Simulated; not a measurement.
# Ti6Co: a trial structure relaxed

Aim: relax a trial structure of Ti6Co and see where it ends.

Method: DFT PBE, scalar-relativistic, plane waves, PAW.

### 1 The system as given

Symmetry: Pm-3m, No. 221, cubic system. The conventional cell has a = 4.490 Å, b = 4.490 Å, c = 4.490 Å, α = 90.00°, β = 90.00°, γ = 90.00°. Ti (site symmetry 4mm) is surrounded by 5 Ti at 1.79 to 1.91 Å. Co (site symmetry m-3m) is surrounded by 24 Ti at 3.30 Å.

Structure file:

```xyz
7
Lattice="4.4896 0.0000 0.0000 0.0000 4.4896 0.0000 0.0000 0.0000 4.4896" Properties=species:S:1:pos:R:3 pbc="T T T"
Ti    3.5923    2.2448    2.2448
Ti    0.8973    2.2448    2.2448
Ti    2.2448    2.2448    3.5923
Ti    2.2448    2.2448    0.8973
Ti    2.2448    0.8973    2.2448
Ti    2.2448    3.5923    2.2448
Co    0.0000    0.0000    0.0000
```

Recipe of the guess: species swapped into a database cell of NdB6 (Pm-3m, No. 221), with Co on the Nd sites and Ti on the B sites. Lengths come from tabulated atomic sizes and are only a guess.

### 2 The guess as it stands, on a coarse mesh

The input, input.yaml:

```yaml
crystal:
  lattice:
    - [4.48961194, 0.0, 0.0]
    - [0.0, 4.48961194, 0.0]
    - [0.0, 0.0, 4.48961194]
  atoms:
    - { symbol: Ti, position: [0.80013388, 0.5, 0.5] }
    - { symbol: Ti, position: [0.19986612, 0.5, 0.5] }
    - { symbol: Ti, position: [0.5, 0.5, 0.80013388] }
    - { symbol: Ti, position: [0.5, 0.5, 0.19986612] }
    - { symbol: Ti, position: [0.5, 0.19986612, 0.5] }
    - { symbol: Ti, position: [0.5, 0.80013388, 0.5] }
    - { symbol: Co, position: [0.0, 0.0, 0.0], spin: 3.0 }
basis:
  ecutwfc: 420
kpoints:
  mp_grid: { grid: [4, 4, 4] }
hamiltonian:
  xc: pbe
scf:
  occupations: { method: gaussian, width: 0.1 }
  lower_state_search: "off"
output:
  forces: true
  stress: true
  eigenvalues: true
  populations: true
magnetization:
  spin_polarized: true
```

Started as:

```bash
$ dft run input.yaml --threads 1 --pin off --max-ram 2560MiB --backend cpu --events-out ev --progress --plain --runs-dir out
```

The program printed, shortened:

```text
[...]
SCF converged after 21 iterations
an eigenvalue changed by more than its tolerance at an iteration that met the thresholds in force, so the SCF went on 1 time: the last check found none over its tolerance
Magnetization: 1.8310 μB (45.4155 up, 43.5845 down)
Absolute magnetization: 2.1606 μB (∫|ρ↑−ρ↓|, with the PAW one-centre terms)
Spin contamination: 0.3034 ħ² per cell (⟨S²⟩ above its minimum at these occupations)
[...]
Free energy (F): -20083.273185 eV
[...]
E sigma→0 (E₀):  -20083.244714 eV
Entropy (-TS):   -0.056941 eV (-8.134 meV/atom)
Fermi energy:    17.129877 eV
[...]
--- Forces (eV/Å), atoms counted from 1 ---
  atom   1  Ti    13.59216270     0.00000000     0.00000000
[...]
  atom   5  Ti     0.00000000   -13.59216270     0.00000000
  atom   6  Ti    -0.00000000    13.59216270     0.00000000
  atom   7  Co    -0.00000000     0.00000000     0.00000000
[...]
--- Stress (GPa, compression-positive) ---
      128.498573       0.000000       0.000000
        0.000000     128.498573       0.000000
        0.000000       0.000000     128.498573
  P = ⅓ Tr σ = 128.4986 GPa (1284.986 kbar)
--- Band table (eV; the first three rows and the last of 20) ---
[...]
--- Löwdin populations: 7 sites ---
  site symbol       q [e]    m [muB]
     0     Ti     11.9805     0.0022
     1     Ti     11.9805     0.0022
     2     Ti     11.9805     0.0022
     3     Ti     11.9805     0.0022
     4     Ti     11.9805     0.0022
     5     Ti     11.9805     0.0022
     6     Co     16.5222     1.8471
  spilling = 0.006680 (of n_electrons = 89.000000)
```

It took 10 s on 1 thread of Intel Xeon 6975P-C (Granite Rapids), shared host; peak memory 0.47 GiB.

Site by site:

```tsv
atom	moment in the atom's sphere (μB)	Löwdin electrons
Ti1	0.02	11.98
Ti2	0.02	11.98
Ti3	0.02	11.98
Ti4	0.02	11.98
Ti5	0.02	11.98
Ti6	0.02	11.98
Co7	1.84	16.52
```

The Löwdin counts miss 0.59 of the 89 electrons, which the atomic orbitals do not span, so they are no charges.

Read-out: pressure 128.5 GPa, largest force 13.59 eV/Å, gap on this mesh none (metal). A cheap, loose relaxation comes first.

(Part 1 of 4 ends here.)
